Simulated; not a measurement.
**CuN+ (quartet): the correlation ladder, def2-TZVPP**

Aim: climb from Hartree-Fock through coupled cluster for CuN+ (quartet) at one geometry and basis, and see what each rung misses.

The runs use an electronic-structure code, Gaussian basis; def2-TZVPP, core rule «outside noble gas», up to 10 orbitals frozen.

The runs, in order: UHF; CCSD(T) on ROHF; CCSD(T) on UHF; CCSDT(Q) on ROHF; CCSDT(Q) on UHF.

3 further runs of the same task are left out: 1 for a known fault of the program, 2 set aside as unsound or not needed.

## 1. The system

The geometry is a PBE0/def2-TZVP stationary point (not a proven minimum) of the parent state, kept for this charge and spin.

2 atoms, charge 1, spin multiplicity 4.

Atoms are counted from 1 here; the program's logs count them from 0.

Bond lengths: Cu1–N2 1.829 Å.

In the tables R marks a restricted open-shell determinant and U an unrestricted one; energies count from the table's Hartree-Fock row.

## 2. UHF

Contents of in.yaml:

```yaml
crystal:
  periodic: [false, false, false]
  atoms:
    - {symbol: Cu, position_ang: [0.000000, 0.000000, 0.000000]}
    - {symbol: N, position_ang: [0.000000, 0.000000, 1.828800]}
basis:
  gaussian: {orbitals: def2-TZVPP}
total_charge: 1
magnetization: {spin_polarized: true, initial_magnetization: 3}
hamiltonian: {xc: hf}
output: {orbitals: {seedname: orbitals}}
```

Started as:

```bash
$ dft run in.yaml --threads 1 --pin off --events-out ev --progress --plain --max-ram 4096MiB --backend cpu
```

Standard output:

```text
Functional definition: HF
  name "HF"
  cite "Fock, Z. Phys. 61, 126 (1930) doi:10.1007/BF01340294"
  parent pbe
  exchange = exact_x
  correlation = 0
898 factors; their error is unknown
mean field evaluation 1: about -46054.7154 eV, gradient 1.0e2 eV
mean field evaluation 2: about -45988.8699 eV, gradient 2.3e2 eV
mean field evaluation 4: about -46070.5792 eV, gradient 2.6e0 eV
mean field evaluation 8: about -46070.7009 eV, gradient 2.0e-1 eV
mean field evaluation 16: about -46055.0036 eV, gradient 1.0e2 eV
mean field evaluation 32: about -46069.2090 eV, gradient 3.2e-1 eV
mean field evaluation 64: about -46069.5330 eV, gradient 6.1e-1 eV
mean field evaluation 96: about -46063.8776 eV, gradient 5.2e1 eV
mean field -46070.96845715 eV, -1693.0768627761 hartree, gradient 2.1e-5 eV, S^2 3.763822; 1 other end points of the search recorded, 0 dependent functions left out
reference -46070.96845715 eV, -1693.0768627761 hartree; 19, 16 occupied and 76, 79 virtual orbitals, 898 factors
Total energy: -46070.96845715 eV, -1693.0768627761 hartree
```

Run time: 3.5 s. Hardware: 1 thread of AMD EPYC 7R13, shared host.

From the report: ⟨S²⟩ of the determinant 3.764 (pure quartet: 3.75).

## 3. CCSD(T) on ROHF

Contents of in.yaml:

```yaml
crystal:
  periodic: [false, false, false]
  atoms:
    - {symbol: Cu, position_ang: [0.000000, 0.000000, 0.000000]}
    - {symbol: N, position_ang: [0.000000, 0.000000, 1.828800]}
basis:
  gaussian: {orbitals: def2-TZVPP}
total_charge: 1
magnetization: {spin_polarized: false, initial_magnetization: 3}
correlation: {method: ccsd_t, electrons: outside_noble_gas}
output: {forces: true}
```

Started as:

```bash
$ dft run in.yaml --threads 2 --pin off --events-out ev --progress --plain --max-ram 24576MiB --backend cuda --devices 0, --max-vram 18GiB
```

Standard output:

```text
Functional definition: HF
  name "HF"
  cite "Fock, Z. Phys. 61, 126 (1930) doi:10.1007/BF01340294"
  parent pbe
  exchange = exact_x
  correlation = 0
653 factors; integrals over basis functions are off by at most 9.8e-4 eV
mean field evaluation 1: about -46053.9182 eV, gradient 1.4e2 eV
mean field evaluation 2: about -46053.9222 eV, gradient 1.4e2 eV
mean field evaluation 4: about -46064.1537 eV, gradient 6.6e1 eV
mean field evaluation 8: about -46070.8307 eV, gradient 8.4e-1 eV
mean field evaluation 16: about -46070.8370 eV, gradient 1.6e-6 eV
mean field evaluation 32: about -46070.8297 eV, gradient 7.5e-1 eV
mean field evaluation 64: about -46065.4252 eV, gradient 9.3e-7 eV
mean field evaluation 96: about -46065.5776 eV, gradient 1.5e0 eV
mean field evaluation 128: about -46069.1904 eV, gradient 5.7e-1 eV
mean field evaluation 160: about -46064.5475 eV, gradient 2.4e0 eV
mean field evaluation 192: about -46065.5129 eV, gradient 6.4e-1 eV
mean field evaluation 224: about -46066.1500 eV, gradient 1.7e-2 eV
mean field evaluation 256: about -46064.8703 eV, gradient 1.2e-3 eV
mean field evaluation 288: about -46062.4761 eV, gradient 7.1e-2 eV
mean field evaluation 320: about -46062.1511 eV, gradient 1.1e1 eV
mean field evaluation 352: about -46062.5877 eV, gradient 8.3e-2 eV
mean field evaluation 384: about -46068.5138 eV, gradient 1.6e-1 eV
mean field evaluation 416: about -46066.8675 eV, gradient 9.8e-2 eV
mean field evaluation 448: about -46066.8655 eV, gradient 4.5e-3 eV
mean field evaluation 480: about -46066.8811 eV, gradient 4.2e-4 eV
mean field evaluation 512: about -46064.9760 eV, gradient 1.4e1 eV
mean field evaluation 544: about -46067.1434 eV, gradient 3.0e-3 eV
mean field evaluation 576: about -46064.6098 eV, gradient 3.2e-1 eV
mean field evaluation 608: about -46059.8468 eV, gradient 7.9e1 eV
mean field evaluation 640: about -46064.4752 eV, gradient 2.5e-2 eV
mean field evaluation 672: about -46065.5061 eV, gradient 1.3e-1 eV
mean field evaluation 704: about -46069.1608 eV, gradient 9.6e-2 eV
mean field -46070.83696507 eV, -1693.0720305313 hartree, gradient 1.8e-6 eV, S^2 3.750000; 10 other end points of the search recorded, 0 dependent functions left out
mean field evaluation 736: about -46069.2636 eV, gradient 1.8e0 eV
mean field evaluation 768: about -46069.4190 eV, gradient 7.0e-1 eV
mean field evaluation 800: about -46067.2509 eV, gradient 3.9e0 eV
determinant -46070.83696507 eV, -1693.0720305313 hartree, with singles and doubles -46085.37550319 eV, -1693.6063119527 hartree
determinant -46069.19211696 eV, -1693.0115834783 hartree, with singles and doubles -46085.17722643 eV, -1693.5990254163 hartree
determinant -46069.16200772 eV, -1693.0104769843 hartree, with singles and doubles -46085.19543517 eV, -1693.5996945749 hartree
determinant -46068.51399512 eV, -1692.9866629604 hartree, with singles and doubles -46082.28002332 eV, -1693.4925551658 hartree
determinant -46068.50621230 eV, -1692.9863769469 hartree, with singles and doubles -46082.35476143 eV, -1693.4953017407 hartree
determinant -46066.15005980 eV, -1692.8997899396 hartree, with singles and doubles -46079.70446637 eV, -1693.3979051936 hartree
determinant -46065.51541558 eV, -1692.8764671949 hartree, with singles and doubles -46078.78187314 eV, -1693.3640005179 hartree
determinant -46065.42524534 eV, -1692.8731534995 hartree, with singles and doubles -46078.68829030 eV, -1693.3605614117 hartree
determinant -46070.83696507 eV, -1693.0720305313 hartree, with singles and doubles -46085.26718817 eV, -1693.6023314490 hartree
determinant -46069.19211696 eV, -1693.0115834783 hartree, with singles and doubles -46085.04362565 eV, -1693.5941156782 hartree
determinant -46069.16200772 eV, -1693.0104769843 hartree, with singles and doubles -46085.13666571 eV, -1693.5975348374 hartree
10 core orbitals not correlated: weight in the atoms' cores, before any rotation towards them, 1.000 or more for the frozen orbitals, at most 0.000 for the correlated occupied ones
reference -46070.83696507 eV, -1693.0720305313 hartree; 9, 6 occupied and 76, 79 virtual orbitals, 653 factors
second order -15.50842919 eV of doubles, -0.07576675 eV of singles
cycle   1  -14.43022538 eV  change   -2.3e-6 eV  update   3.5e-6
perturbative correction -0.54347738 eV, -0.0199724255 hartree
the calculation of the forces begins
Total energy: -46085.81066783 eV, -1693.6223039585 hartree
Atom 0 at     0.000000     0.000000     0.000000 Å, force    -0.000000    -0.000000    -0.840813 eV/Å
Atom 1 at     0.000000     0.000000     1.828800 Å, force     0.000000     0.000000     0.840813 eV/Å
Dipole moment:     0.000000    -0.000000    -0.274729 e Å
```

Run time: 13 s. Hardware: 1 × H100 (card shared with other runs) with 2 threads of AMD EPYC 7R13, shared host; peak host memory 0.97 GiB.

From the report: correlation -14.9737 eV; T1 0.040; largest double amplitude 0.03.

## 4. CCSD(T) on UHF

Changes to in.yaml since step 3:

```diff
@@ -8,3 +8,3 @@
 total_charge: 1
-magnetization: {spin_polarized: false, initial_magnetization: 3}
+magnetization: {spin_polarized: true, initial_magnetization: 3}
 correlation: {method: ccsd_t, electrons: outside_noble_gas}
```

The command is unchanged.

Standard output:

```text
Functional definition: HF
  name "HF"
  cite "Fock, Z. Phys. 61, 126 (1930) doi:10.1007/BF01340294"
  parent pbe
  exchange = exact_x
  correlation = 0
653 factors; integrals over basis functions are off by at most 9.8e-4 eV
mean field evaluation 1: about -46054.9496 eV, gradient 1.0e2 eV
mean field evaluation 2: about -46054.9536 eV, gradient 1.0e2 eV
mean field evaluation 4: about -46070.3030 eV, gradient 1.1e1 eV
mean field evaluation 8: about -46070.9661 eV, gradient 2.0e-1 eV
mean field evaluation 16: about -46068.6213 eV, gradient 9.2e-1 eV
mean field evaluation 32: about -46064.1459 eV, gradient 5.2e1 eV
mean field evaluation 64: about -46070.9688 eV, gradient 1.7e-6 eV
mean field evaluation 96: about -46069.0306 eV, gradient 5.6e0 eV
mean field evaluation 128: about -46067.0213 eV, gradient 2.5e0 eV
mean field evaluation 160: about -46069.2610 eV, gradient 1.9e-2 eV
mean field evaluation 192: about -46069.4728 eV, gradient 4.2e0 eV
mean field evaluation 224: about -46069.4541 eV, gradient 2.0e0 eV
mean field evaluation 256: about -46069.5541 eV, gradient 6.7e-1 eV
mean field evaluation 288: about -46068.8000 eV, gradient 3.8e0 eV
mean field evaluation 320: about -46069.2610 eV, gradient 1.5e-3 eV
mean field evaluation 352: about -46068.4466 eV, gradient 5.7e0 eV
mean field evaluation 384: about -46068.2487 eV, gradient 4.1e0 eV
mean field evaluation 416: about -46068.8620 eV, gradient 8.7e-1 eV
mean field evaluation 448: about -46068.8665 eV, gradient 3.8e0 eV
mean field -46070.96883832 eV, -1693.0768767840 hartree, gradient 4.0e-6 eV, S^2 3.763822; 8 other end points of the search recorded, 0 dependent functions left out
determinant -46070.96883832 eV, -1693.0768767840 hartree, with singles and doubles -46085.35429252 eV, -1693.6055324751 hartree
determinant -46069.26098300 eV, -1693.0141142584 hartree, with singles and doubles -46082.31254469 eV, -1693.4937503042 hartree
determinant -46069.21108339 eV, -1693.0122804817 hartree, with singles and doubles -46082.24673427 eV, -1693.4913318158 hartree
10 core orbitals not correlated: weight in the atoms' cores, before any rotation towards them, 1.000 or more for the frozen orbitals, at most 0.000 for the correlated occupied ones
reference -46070.96883832 eV, -1693.0768767840 hartree; 9, 6 occupied and 76, 79 virtual orbitals, 653 factors
second order -15.50448390 eV of doubles, -0.00000000 eV of singles
cycle   1  -14.22600609 eV  change    -1.5e0 eV  update   2.8e-2
cycle   2  -14.26717537 eV  change   -4.1e-2 eV  update   1.3e-2
cycle   3  -14.27289078 eV  change   -5.7e-3 eV  update   9.8e-3
cycle   4  -14.28872123 eV  change   -1.6e-2 eV  update   6.1e-3
cycle   5  -14.29191435 eV  change   -3.2e-3 eV  update   3.9e-3
cycle   6  -14.29740966 eV  change   -5.5e-3 eV  update   2.0e-3
cycle   7  -14.29771779 eV  change   -3.1e-4 eV  update   1.3e-3
cycle   8  -14.29697021 eV  change    7.5e-4 eV  update   7.4e-4
cycle   9  -14.29757117 eV  change   -6.0e-4 eV  update   4.2e-4
cycle  10  -14.29747046 eV  change    1.0e-4 eV  update   1.9e-4
cycle  11  -14.29730380 eV  change    1.7e-4 eV  update   9.8e-5
cycle  12  -14.29747979 eV  change   -1.8e-4 eV  update   5.0e-5
cycle  13  -14.29744100 eV  change    3.9e-5 eV  update   2.4e-5
cycle  14  -14.29745196 eV  change   -1.1e-5 eV  update   1.4e-5
cycle  15  -14.29746229 eV  change   -1.0e-5 eV  update   8.5e-6
cycle  16  -14.29745777 eV  change    4.5e-6 eV  update   4.2e-6
cycle  17  -14.29746087 eV  change   -3.1e-6 eV  update   1.9e-6
perturbative correction -0.55125507 eV, -0.0202582500 hartree
the calculation of the forces begins
Total energy: -46085.81755426 eV, -1693.6225570300 hartree
Atom 0 at     0.000000     0.000000     0.000000 Å, force     0.000000     0.000000    -0.834038 eV/Å
Atom 1 at     0.000000     0.000000     1.828800 Å, force    -0.000000     0.000000     0.834038 eV/Å
Dipole moment:    -0.000000    -0.000000    -0.275177 e Å
```

Wall time 11 s (1 × H100 (card shared with other runs) with 2 threads of AMD EPYC 7R13, shared host); peak host memory 0.97 GiB.

From the report: ⟨S²⟩ of the determinant 3.764 (pure quartet: 3.75); correlation -14.8487 eV; T1 0.033; largest double amplitude 0.03.

(Part 1 of 2 ends here.)
